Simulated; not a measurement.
# Ionisation of Zn⁺: one atom, several choices of exchange strength α

How much does the choice of exchange strength α matter for taking an electron from Zn⁺? Both Zn⁺ ([Ar] 3d10 4s1) and Zn²⁺ ([Ar] 3d10) are run for each choice.

Method: scalar-relativistic Kohn-Sham, spin-polarised, spherical densities, finite nucleus; open shells are filled with parallel spins first. Code: a radial shooting solver on a logarithmic mesh, Libxc functionals.

### 1 The system

```
element       : zinc (Z = 30)
charge        : +1
electrons     : 29
configuration : [Ar] 3d10 4s1
ion           : Zn²⁺, [Ar] 3d10
choices       : α = 0.595; α = 0.667; α = 0.728; α = 0.766; α = 0.992; α = 1.013; α = 1.016
```

The outer shells:

Zn⁺
```
[Ar] core
3d [↑↓][↑↓][↑↓][↑↓][↑↓]
4s [↑ ]
```

Zn²⁺
```
[Ar] core
3d [↑↓][↑↓][↑↓][↑↓][↑↓]
```

### 2 α = 0.595: Zn⁺

Settings of this run:

```text
Z 30
configuration [Ar] 3d10 4s1
relativity scalar-relativistic
functional xalpha 0.595
spin polarised
nucleus finite rms 3.9283 fm
c 137.035999084
```

### 3 α = 0.595: Zn²⁺

Changes since step 2:

```diff
@@ -1,3 +1,3 @@
 Z 30
-configuration [Ar] 3d10 4s1
+configuration [Ar] 3d10
 relativity scalar-relativistic
```

### 4 α = 0.667: Zn⁺

Settings of this run:

```text
Z 30
configuration [Ar] 3d10 4s1
relativity scalar-relativistic
functional xalpha 0.667
spin polarised
nucleus finite rms 3.9283 fm
c 137.035999084
```

### 5 α = 0.667: Zn²⁺

Changes since step 4:

```diff
@@ -1,3 +1,3 @@
 Z 30
-configuration [Ar] 3d10 4s1
+configuration [Ar] 3d10
 relativity scalar-relativistic
```

### 6 α = 0.728: Zn⁺

Settings of this run:

```text
Z 30
configuration [Ar] 3d10 4s1
relativity scalar-relativistic
functional xalpha 0.728
spin polarised
nucleus finite rms 3.9283 fm
c 137.035999084
```

### 7 α = 0.728: Zn²⁺

Changes since step 6:

```diff
@@ -1,3 +1,3 @@
 Z 30
-configuration [Ar] 3d10 4s1
+configuration [Ar] 3d10
 relativity scalar-relativistic
```

### 8 α = 0.766: Zn⁺

Settings of this run:

```text
Z 30
configuration [Ar] 3d10 4s1
relativity scalar-relativistic
functional xalpha 0.766
spin polarised
nucleus finite rms 3.9283 fm
c 137.035999084
```

### 9 α = 0.766: Zn²⁺

Changes since step 8:

```diff
@@ -1,3 +1,3 @@
 Z 30
-configuration [Ar] 3d10 4s1
+configuration [Ar] 3d10
 relativity scalar-relativistic
```

### 10 α = 0.992: Zn⁺

Settings of this run:

```text
Z 30
configuration [Ar] 3d10 4s1
relativity scalar-relativistic
functional xalpha 0.992
spin polarised
nucleus finite rms 3.9283 fm
c 137.035999084
```

### 11 α = 0.992: Zn²⁺

Changes since step 10:

```diff
@@ -1,3 +1,3 @@
 Z 30
-configuration [Ar] 3d10 4s1
+configuration [Ar] 3d10
 relativity scalar-relativistic
```

### 12 α = 1.013: Zn⁺

Settings of this run:

```text
Z 30
configuration [Ar] 3d10 4s1
relativity scalar-relativistic
functional xalpha 1.013
spin polarised
nucleus finite rms 3.9283 fm
c 137.035999084
```

### 13 α = 1.013: Zn²⁺

Changes since step 12:

```diff
@@ -1,3 +1,3 @@
 Z 30
-configuration [Ar] 3d10 4s1
+configuration [Ar] 3d10
 relativity scalar-relativistic
```

### 14 α = 1.016: Zn⁺

Settings of this run:

```text
Z 30
configuration [Ar] 3d10 4s1
relativity scalar-relativistic
functional xalpha 1.016
spin polarised
nucleus finite rms 3.9283 fm
c 137.035999084
```

### 15 α = 1.016: Zn²⁺

Changes since step 14:

```diff
@@ -1,3 +1,3 @@
 Z 30
-configuration [Ar] 3d10 4s1
+configuration [Ar] 3d10
 relativity scalar-relativistic
```

**Question.** What will these runs give? Wanted: for each run, exchange strength α; E(Zn⁺); Δ-SCF; −ε(HOMO); <r> HOMO; error.

**Answer**, as computed:

```tsv
exchange strength α	E(Zn⁺) (hartree)	Δ-SCF (eV)	−ε(HOMO) (eV)	<r> HOMO (bohr)	error (eV)
α = 0.595	-1783.26343	17.456	13.281	2.444	-0.51
α = 0.667	-1790.37035	18.082	13.934	2.407	+0.12
α = 0.728	-1796.41519	18.620	14.499	2.377	+0.66
α = 0.766	-1800.19181	18.958	14.857	2.359	+0.99
α = 0.992	-1822.82627	21.021	17.062	2.256	+3.06
α = 1.013	-1824.94451	21.217	17.274	2.247	+3.25
α = 1.016	-1825.24732	21.245	17.305	2.246	+3.28
```

The NIST Atomic Spectra Database lists 17.964 eV (measured). Nearest is α = 0.667 (+0.12 eV off), farthest α = 1.016 (+3.28 eV). The ionisation energies span 3.79 eV, the total energies of Zn⁺ 1142 eV: most of the change in the total cancels in the difference. α = 2/3 is LDA exchange; there is no correlation term. The tabulated value is met near α = 0.65.

**Sources of the measured values.**

From NIST Atomic Spectra Database: ionisation energy of Zn⁺ 17.9644 eV.

Timing: 14 timed runs behind this took 0.11 to 0.14 s of wall time each (median 0.12 s), on one thread (processor not recorded).
